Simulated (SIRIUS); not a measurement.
## Si under changes of volume

One of the cells (20.126 Å³/atom); the others are scaled copies at fixed shape and fractional positions:

```
CELL_PARAMETERS angstrom
3.83132 0.00000 0.00000
-1.91566 3.31802 0.00000
0.00000 0.00000 6.33262
ATOMIC_POSITIONS crystal
Si 0.66667 0.33333 0.93699
Si 0.33333 0.66667 0.43699
Si 0.66667 0.33333 0.56301
Si 0.33333 0.66667 0.06301
```

This isn't the form of Si at room conditions, which is diamond.

- Program: SIRIUS 7.12.0
- Functional: PBEsol
- Potentials or basis: all-electron FP-LAPW
- Cutoff: 180 eV
- Basis: apw+lo standard
- k mesh: 8 × 8 × 4
- Occupations: fermi-dirac, width 0.05 eV
- Spin: no spin polarisation

```csv
volume (Å³/atom),energy over the lowest point (meV/atom),gap on the mesh (eV)
18.918,19.48,0.17
19.321,7.50,0.22
19.723,1.20,0.26
20.126,0.00,0.31
20.528,3.45,0.35
20.931,?,?
21.333,22.33,0.42
```

Question: What does the run at 20.931 Å³/atom give?

Answer: Energy over the lowest point 11.03 meV/atom; gap on the mesh 0.39 eV.

Worked out: A Birch-Murnaghan fit of order 3 (a polynomial in V^(-2/3)) to the other rows has its minimum at 20.02 Å³/atom with B0 = V·E''(V) = 94 GPa and B' = 4.2 at fixed shape and positions, which overstates the stiffness. It gives 11.02 meV/atom at 20.931 Å³/atom, against the run's 11.03. A straight line through the other rows of the gap, of slope 2.09 eV per unit of ln V, gives 0.39 eV, against the run's 0.39.

Energies are extrapolated to zero smearing.

A mesh can miss the band edges.

Timing: 7 timed runs behind this (PBEsol equation of state; inputs of 4 atoms) took 64 to 82 s of wall time each (median 72 s), on one thread of Intel Xeon Platinum 8488C (Sapphire Rapids). The hosts were shared, so the times are rough.
